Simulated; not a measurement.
# LiSe+ (singlet): correlated methods under varied settings

What do other methods and options give for LiSe+ (singlet) at this geometry, and how long do they take?

The runs use an electronic-structure code, Gaussian basis; the settings change from run to run.

19 further runs of the same task are left out: 7 for a known fault of the program, 2 that didn't finish, 10 set aside as unsound or not needed.

## Step 1: The geometry

The geometry is a PBE0/def2-TZVP stationary point (not a proven minimum) of the parent state, kept for this charge and spin. No spin-orbit coupling is included. The filled d shell of Se may be among the frozen orbitals whatever the setting's name suggests; the logs give the count.

2 atoms, charge 1, spin multiplicity 1.

Atoms are counted from 1 here; the program's logs count them from 0.

Bond lengths: Se1–Li2 2.568 Å.

## Step 2: CCSD on RHF/def2-SVPD

Input file in.yaml:

```yaml
crystal:
  periodic: [false, false, false]
  atoms:
    - {symbol: Se, position_ang: [0.000000, 0.000000, 0.000000]}
    - {symbol: Li, position_ang: [0.000000, 0.000000, 2.568200]}
basis:
  gaussian: {orbitals: def2-SVPD}
total_charge: 1
magnetization: {spin_polarized: false}
correlation: {method: ccsd, electrons: outside_noble_gas}
accuracy: high
scf: {lower_state_search: off}
```

The run is started by

```console
> dft run in.yaml --threads 1 --pin off --events-out ev --progress --plain --max-ram 2393MiB
```

Output, cut to the lines that bear on the results:

```text
Functional definition: HF
  name "HF"
  cite "Fock, Z. Phys. 61, 126 (1930) doi:10.1007/BF01340294"
  parent pbe
[...]
926 factors; integrals over basis functions are off by at most 4.8e-9 eV
[...]
mean field -65490.11984413 eV, -2406.7175134743 hartree, gradient 5.1e-8 eV, S^2 0.000000; 0 other end points of the search recorded, 0 dependent functions left out
15 core orbitals not correlated: weight in the atoms' cores, before any rotation towards them, 1.000 or more for the frozen orbitals, at most 0.000 for the correlated occupied ones
reference -65490.11984413 eV, -2406.7175134743 hartree; 3, 3 occupied and 35, 35 virtual orbitals, 926 factors
second order -2.43132131 eV of doubles, -0.00000000 eV of singles
cycle   1  -2.85574114 eV  change   -4.2e-1 eV  update   6.1e-2
[...]
cycle  29  -3.17842507 eV  change   1.0e-10 eV  update  4.2e-10
Total energy: -65493.29826920 eV, -2406.8343184412 hartree
Checks for a lower state left out: stability, starts, cluster_reference, orbital_swaps, neighbouring_geometries, increment
```

Run time: 0.75 s. Hardware: 1 thread of Arm Neoverse V2, shared host.

From the report: correlation -3.1784 eV; T1 0.009; largest double amplitude 0.32.

## Step 3: CASSCF(2,5)/cc-pVDZ

Input file in.yaml:

```yaml
crystal:
  periodic: [false, false, false]
  atoms:
    - {symbol: Se, position_ang: [0.000000, 0.000000, 0.000000]}
    - {symbol: Li, position_ang: [0.000000, 0.000000, 2.568200]}
basis:
  gaussian: {orbitals: cc-pVDZ}
total_charge: 1
correlation: {active_space: {window: {electrons: 2, orbitals: 5}}}
scf: {lower_state_search: off}
output: {forces: true}
```

The command is unchanged.

Output, cut to the lines that bear on the results:

```text
Functional definition: HF
  name "HF"
  cite "Fock, Z. Phys. 61, 126 (1930) doi:10.1007/BF01340294"
  parent pbe
[...]
459 factors; integrals over basis functions are off by at most 3.4e-4 eV
[...]
mean field -65497.42670390 eV, -2406.9860356179 hartree, gradient 1.5e-6 eV, S^2 0.000000; 0 other end points of the search recorded, 0 dependent functions left out
reference -65497.42670390 eV, -2406.9860356179 hartree; 18, 18 occupied and 23, 23 virtual orbitals, 459 factors
state -65498.22438085 eV, -2407.0153497051 hartree
[...]
Total energy: -65498.22438085 eV, -2407.0153497051 hartree
Atom 0 at     0.000000     0.000000     0.000000 Å, force    -0.000000     0.000000    -0.220651 eV/Å
Atom 1 at     0.000000     0.000000     2.568200 Å, force     0.000000    -0.000000     0.220651 eV/Å
Dipole moment:     0.000000    -0.000000     1.885871 e Å
Checks for a lower state left out: stability, starts, cluster_reference, orbital_swaps, neighbouring_geometries, increment
```

Run time: 1 s. Hardware: 1 thread of Arm Neoverse V2, shared host.

From the report: 25 determinants; active occupations 1.07, 0.92, 0.00, 0.00, 0.00.

## Step 4: HF/6-31G*

Input file in.yaml:

```yaml
crystal:
  periodic: [false, false, false]
  atoms:
    - {symbol: Se, position_ang: [0.000000, 0.000000, 0.000000]}
    - {symbol: Li, position_ang: [0.000000, 0.000000, 2.568200]}
basis:
  gaussian: {orbitals: "6-31G*"}
total_charge: 1
magnetization: {spin_polarized: true, initial_magnetization: 0}
hamiltonian: {xc: hf}
output: {orbitals: {seedname: orbitals}}
```

Same command.

Output:

```text
Functional definition: HF
  name "HF"
  cite "Fock, Z. Phys. 61, 126 (1930) doi:10.1007/BF01340294"
  parent pbe
  exchange = exact_x
  correlation = 0
472 factors; integrals over basis functions are off by at most 9.0e-4 eV
mean field evaluation 1: about -65489.6349 eV, gradient 1.0e1 eV
mean field evaluation 2: about -65489.6505 eV, gradient 1.0e1 eV
mean field evaluation 4: about -65490.0267 eV, gradient 3.8e-1 eV
mean field evaluation 8: about -65490.0278 eV, gradient 9.3e-5 eV
mean field evaluation 16: about -65491.3217 eV, gradient 2.0e0 eV
mean field evaluation 32: about -65490.0061 eV, gradient 2.1e-1 eV
mean field evaluation 64: about -65489.5084 eV, gradient 1.3e1 eV
mean field evaluation 96: about -65489.9668 eV, gradient 5.9e0 eV
mean field -65491.62624623 eV, -2406.7728727302 hartree, gradient 1.3e-5 eV, S^2 1.017635; 6 other end points of the search recorded, 0 dependent functions left out
reference -65491.62624623 eV, -2406.7728727302 hartree; 18, 18 occupied and 32, 32 virtual orbitals, 472 factors
Total energy: -65491.62624623 eV, -2406.7728727302 hartree
```

Wall time 1.1 s (1 thread of Arm Neoverse V2, shared host).

From the report: ⟨S²⟩ of the determinant 1.018 (pure singlet: 0.00). The determinant is far from a pure spin state, so its energy mixes those of several spin states (harmless only where they are near-degenerate, as at dissociation).

## Step 5: MP2 on RHF/cc-pVDZ

Input file in.yaml:

```yaml
crystal:
  periodic: [false, false, false]
  atoms:
    - {symbol: Se, position_ang: [0.000000, 0.000000, 0.000000]}
    - {symbol: Li, position_ang: [0.000000, 0.000000, 2.568200]}
basis:
  gaussian: {orbitals: cc-pVDZ, fitting: {mean_field: def2-universal-jkfit}}
total_charge: 1
magnetization: {spin_polarized: false}
correlation: {method: mp2, electrons: all}
output: {forces: true}
```

The command is unchanged.

Output, cut to the lines that bear on the results:

```text
Functional definition: HF
  name "HF"
  cite "Fock, Z. Phys. 61, 126 (1930) doi:10.1007/BF01340294"
  parent pbe
[...]
317 factors; integrals over basis functions are off by at most 2.2e-1 eV
[...]
mean field -65497.42590007 eV, -2406.9860060778 hartree, gradient 1.4e-6 eV, S^2 0.000000; 4 other end points of the search recorded, 0 dependent functions left out; unrestricted orbitals would lower it
unrestricted determinant -65499.01616485 eV, -2407.0444472307 hartree, S^2 1.0178
reference -65497.42590007 eV, -2406.9860060778 hartree; 18, 18 occupied and 23, 23 virtual orbitals, 317 factors
second order -2.95472931 eV of doubles, -0.00000000 eV of singles
[...]
Total energy: -65500.38062938 eV, -2407.0945903770 hartree
Atom 0 at     0.000000     0.000000     0.000000 Å, force     0.000000    -0.000000    -0.190681 eV/Å
Atom 1 at     0.000000     0.000000     2.568200 Å, force    -0.000000     0.000000     0.190681 eV/Å
Dipole moment:     0.000000    -0.000000     1.856678 e Å
```

Wall time 0.39 s (1 thread of Arm Neoverse V2, shared host).

## Step 6: MP2 on RHF/cc-pVDZ

Input file in.yaml:

```yaml
crystal:
  periodic: [false, false, false]
  atoms:
    - {symbol: Se, position_ang: [0.000000, 0.000000, 0.000000]}
    - {symbol: Li, position_ang: [0.000000, 0.000000, 2.568200]}
basis:
  gaussian: {orbitals: cc-pVDZ}
total_charge: 1
magnetization: {spin_polarized: false}
correlation: {method: mp2, electrons: outside_noble_gas}
```

Same command.

Output, cut to the lines that bear on the results:

```text
Functional definition: HF
  name "HF"
  cite "Fock, Z. Phys. 61, 126 (1930) doi:10.1007/BF01340294"
  parent pbe
[...]
459 factors; integrals over basis functions are off by at most 3.4e-4 eV
[...]
mean field -65497.42670390 eV, -2406.9860356179 hartree, gradient 1.5e-6 eV, S^2 0.000000; 4 other end points of the search recorded, 0 dependent functions left out; unrestricted orbitals would lower it
unrestricted determinant -65499.01699841 eV, -2407.0444778632 hartree, S^2 1.0178
15 core orbitals not correlated: weight in the atoms' cores, before any rotation towards them, 1.000 or more for the frozen orbitals, at most 0.000 for the correlated occupied ones
reference -65497.42670390 eV, -2406.9860356179 hartree; 3, 3 occupied and 23, 23 virtual orbitals, 459 factors
second order -2.30667286 eV of doubles, -0.00000000 eV of singles
Total energy: -65499.73337676 eV, -2407.0708042820 hartree
```

Wall time 0.51 s (1 thread of Arm Neoverse V2, shared host).

## Step 7: HF/6-31G

Input file in.yaml:

```yaml
crystal:
  periodic: [false, false, false]
  atoms:
    - {symbol: Se, position_ang: [0.000000, 0.000000, 0.000000]}
    - {symbol: Li, position_ang: [0.000000, 0.000000, 2.568200]}
basis:
  gaussian: {orbitals: 6-31G}
total_charge: 1
magnetization: {spin_polarized: true, initial_magnetization: 0}
hamiltonian: {xc: hf}
output: {orbitals: {seedname: orbitals}}
```

Same command.

Output:

```text
Functional definition: HF
  name "HF"
  cite "Fock, Z. Phys. 61, 126 (1930) doi:10.1007/BF01340294"
  parent pbe
  exchange = exact_x
  correlation = 0
376 factors; integrals over basis functions are off by at most 3.7e-4 eV
mean field evaluation 1: about -65488.2954 eV, gradient 9.1e0 eV
mean field evaluation 2: about -65488.3115 eV, gradient 9.1e0 eV
mean field evaluation 4: about -65488.6561 eV, gradient 2.9e-1 eV
mean field evaluation 8: about -65488.6576 eV, gradient 2.8e-3 eV
mean field evaluation 16: about -65490.0002 eV, gradient 6.7e-1 eV
mean field evaluation 32: about -65488.6564 eV, gradient 2.9e-1 eV
mean field evaluation 64: about -65489.5261 eV, gradient 2.7e0 eV
mean field evaluation 96: about -65489.9584 eV, gradient 3.4e0 eV
mean field -65490.00916372 eV, -2406.7134460442 hartree, gradient 3.1e-5 eV, S^2 1.000369; 6 other end points of the search recorded, 0 dependent functions left out
reference -65490.00916372 eV, -2406.7134460442 hartree; 18, 18 occupied and 20, 20 virtual orbitals, 376 factors
Total energy: -65490.00916372 eV, -2406.7134460442 hartree
```

Wall time 0.66 s (1 thread of Arm Neoverse V2, shared host).

From the report: ⟨S²⟩ of the determinant 1.000 (pure singlet: 0.00). The determinant is far from a pure spin state, so its energy mixes those of several spin states (harmless only where they are near-degenerate, as at dissociation).

## Step 8: CCSDT on RHF/cc-pVDZ

Input file in.yaml:

```yaml
crystal:
  periodic: [false, false, false]
  atoms:
    - {symbol: Se, position_ang: [0.000000, 0.000000, 0.000000]}
    - {symbol: Li, position_ang: [0.000000, 0.000000, 2.568200]}
basis:
  gaussian: {orbitals: cc-pVDZ}
total_charge: 1
magnetization: {spin_polarized: false}
correlation: {method: ccsdt, electrons: valence}
scf: {lower_state_search: off}
```

Launched as before.

Output, cut to the lines that bear on the results:

```text
Functional definition: HF
  name "HF"
  cite "Fock, Z. Phys. 61, 126 (1930) doi:10.1007/BF01340294"
  parent pbe
[...]
759 factors; integrals over basis functions are off by at most 2.2e-7 eV
[...]
mean field -65497.42671096 eV, -2406.9860358775 hartree, gradient 2.7e-6 eV, S^2 0.000000; 0 other end points of the search recorded, 0 dependent functions left out
9 core orbitals not correlated: weight in the atoms' cores, before any rotation towards them, 1.000 or more for the frozen orbitals, at most 0.000 for the correlated occupied ones
reference -65497.42671096 eV, -2406.9860358775 hartree; 9, 9 occupied and 23, 23 virtual orbitals, 759 factors
second order -2.70893749 eV of doubles, -0.00000000 eV of singles
cycle   1  -3.09045148 eV  change   -3.8e-1 eV  update   6.3e-2
[...]
cycle  21  -3.71633095 eV  change    4.0e-7 eV  update   5.6e-7
WARN: these amplitudes may be one of several solutions (largest doubles amplitude 0.96, level shift 0.00 eV)
Total energy: -65501.14304191 eV, -2407.1226085209 hartree
Checks for a lower state left out: stability, starts, cluster_reference, orbital_swaps, neighbouring_geometries, increment
```

Run time: 4.4 s. Hardware: 1 thread of Arm Neoverse V2, shared host.

From the report: correlation -3.7163 eV; T1 0.005; largest double amplitude 0.96. The report flags that the cluster equations may have other roots.

## Step 9: CISD/def2-mTZVP

Input file in.yaml:

```yaml
crystal:
  periodic: [false, false, false]
  atoms:
    - {symbol: Se, position_ang: [0.000000, 0.000000, 0.000000]}
    - {symbol: Li, position_ang: [0.000000, 0.000000, 2.568200]}
basis:
  gaussian: {orbitals: def2-mTZVP, point_charges: [{charge: 0.50, position_ang: [4.508, 0.292, 0.970]}]}
total_charge: 1
correlation: {active_space: {ras: {orbitals: [3, 0, 26], electrons: 6, max_holes: 2, max_particles: 2}, fixed_orbitals: true}}
scf: {lower_state_search: off}
output: {forces: true}
```

Same command.

Output, cut to the lines that bear on the results:

```text
Functional definition: HF
  name "HF"
  cite "Fock, Z. Phys. 61, 126 (1930) doi:10.1007/BF01340294"
  parent pbe
[...]
427 factors; integrals over basis functions are off by at most 1.3e-4 eV
[...]
mean field -65496.70550436 eV, -2406.9595320238 hartree, gradient 3.6e-6 eV, S^2 0.000000; 0 other end points of the search recorded, 0 dependent functions left out
reference -65496.70550436 eV, -2406.9595320238 hartree; 18, 18 occupied and 26, 26 virtual orbitals, 427 factors
state -65499.73512880 eV, -2407.0708686685 hartree
[...]
Total energy: -65499.73512880 eV, -2407.0708686685 hartree
Atom 0 at     0.000000     0.000000     0.000000 Å, force    -0.017755    -0.001150    -0.157327 eV/Å
Atom 1 at     0.000000     0.000000     2.568200 Å, force    -0.228297    -0.014788     0.234444 eV/Å
Dipole moment:    -0.051703    -0.003349     1.864789 e Å
Checks for a lower state left out: starts, cluster_reference, orbital_swaps, neighbouring_geometries, increment
```

Wall time 0.63 s (1 thread of Arm Neoverse V2, shared host).

From the report: 8,191 determinants.

## Step 10: BCCD on UHF/6-31G

Input file in.yaml:

```yaml
crystal:
  periodic: [false, false, false]
  atoms:
    - {symbol: Se, position_ang: [0.000000, 0.000000, 0.000000]}
    - {symbol: Li, position_ang: [0.000000, 0.000000, 2.568200]}
basis:
  gaussian: {orbitals: 6-31G, fitting: {mean_field: def2-universal-jkfit}}
total_charge: 1
magnetization: {spin_polarized: true, initial_magnetization: 0}
hamiltonian: {pseudopotentials: {relativity: scalar}}
correlation: {method: bccd, electrons: all}
```

The command is unchanged.

Output, cut to the lines that bear on the results:

```text
Functional definition: HF
  name "HF"
  cite "Fock, Z. Phys. 61, 126 (1930) doi:10.1007/BF01340294"
  parent pbe
[...]
317 factors; integrals over basis functions are off by at most 5.0e-2 eV
[...]
mean field -66096.44384483 eV, -2428.9995095186 hartree, gradient 2.4e-6 eV, S^2 1.000375; 17 other end points of the search recorded, 0 dependent functions left out
determinant -66096.44384483 eV, -2428.9995095186 hartree, with singles and doubles -66102.41851488 eV, -2429.2190745933 hartree
determinant -66095.70369894 eV, -2428.9723096590 hartree, with singles and doubles -66101.59096225 eV, -2429.1886625950 hartree
determinant -66093.57028507 eV, -2428.8939081454 hartree, with singles and doubles -66098.79032445 eV, -2429.0857410544 hartree
reference -66096.44384483 eV, -2428.9995095186 hartree; 18, 18 occupied and 20, 20 virtual orbitals, 317 factors
second order -5.84354206 eV of doubles, -0.00000000 eV of singles
cycle   1  -5.95952424 eV  change   -1.1e-1 eV  update   1.4e-2
[...]
cycle  11  -5.96939854 eV  change    7.6e-6 eV  update   1.2e-5
WARN: the results are in doubt because among natural orbitals full CI differs from the method by +1.254 eV
Total energy: -66102.41324337 eV, -2429.2188808689 hartree
Relativity: scalar
In doubt: among natural orbitals full CI differs from the method by +1.254 eV
```

Run time: 3.9 s. Hardware: 1 thread of Arm Neoverse V2, shared host.

From the report: ⟨S²⟩ of the determinant 1.000 (pure singlet: 0.00); correlation -5.9694 eV; largest double amplitude 0.61. The determinant is far from a pure spin state, so its energy mixes those of several spin states (harmless only where they are near-degenerate, as at dissociation). The program marks this result as in doubt; its last lines say why.

## Step 11: All runs side by side

Where basis and cores are those of an earlier FCI/cc-pVDZ run (-65500.7635 eV), and the state is the same kind, the miss against it is given. † marks a result that the program doubts.

| level | correlated | functions | energy (eV) | from FCI (meV) | time |
| --- | --- | --- | --- | --- | --- |
| CCSD on RHF/def2-SVPD | outside noble gas | 53 | -65493.2983 |  | 0.75 s |
| CASSCF(2,5)/cc-pVDZ |  | 41 | -65498.2244 | 2539.1 | 1 s |
| HF/6-31G* |  | 50 | -65491.6262 |  | 1.1 s |
| MP2 on RHF/cc-pVDZ | all | 41 | -65500.3806 |  | 0.39 s |
| MP2 on RHF/cc-pVDZ | outside noble gas | 41 | -65499.7334 | 1030.1 | 0.51 s |
| HF/6-31G |  | 38 | -65490.0092 |  | 0.66 s |
| CCSDT on RHF/cc-pVDZ † | valence | 41 | -65501.1430 |  | 4.4 s |
| CISD/def2-mTZVP (beside a point charge) | outside noble gas | 44 | -65499.7351 |  | 0.63 s |
| BCCD on UHF/6-31G (relativity set) † | all | 38 | -66102.4132 |  | 3.9 s |

## Step 12: Outcome

| quantity | value |
| --- | --- |
| runs | 9 |
| quickest | MP2 on RHF/cc-pVDZ, 0.39 s |
| slowest | CCSDT on RHF/cc-pVDZ †, 4.4 s |

What this shows: Total energies in different bases, with other cores or another treatment of relativity can't be set against each other. CCSDT on RHF/cc-pVDZ † took 11 times as long as MP2 on RHF/cc-pVDZ; the jobs differ in more than the method. Hartree-Fock, CASSCF and CASCI lack dynamic correlation by design.
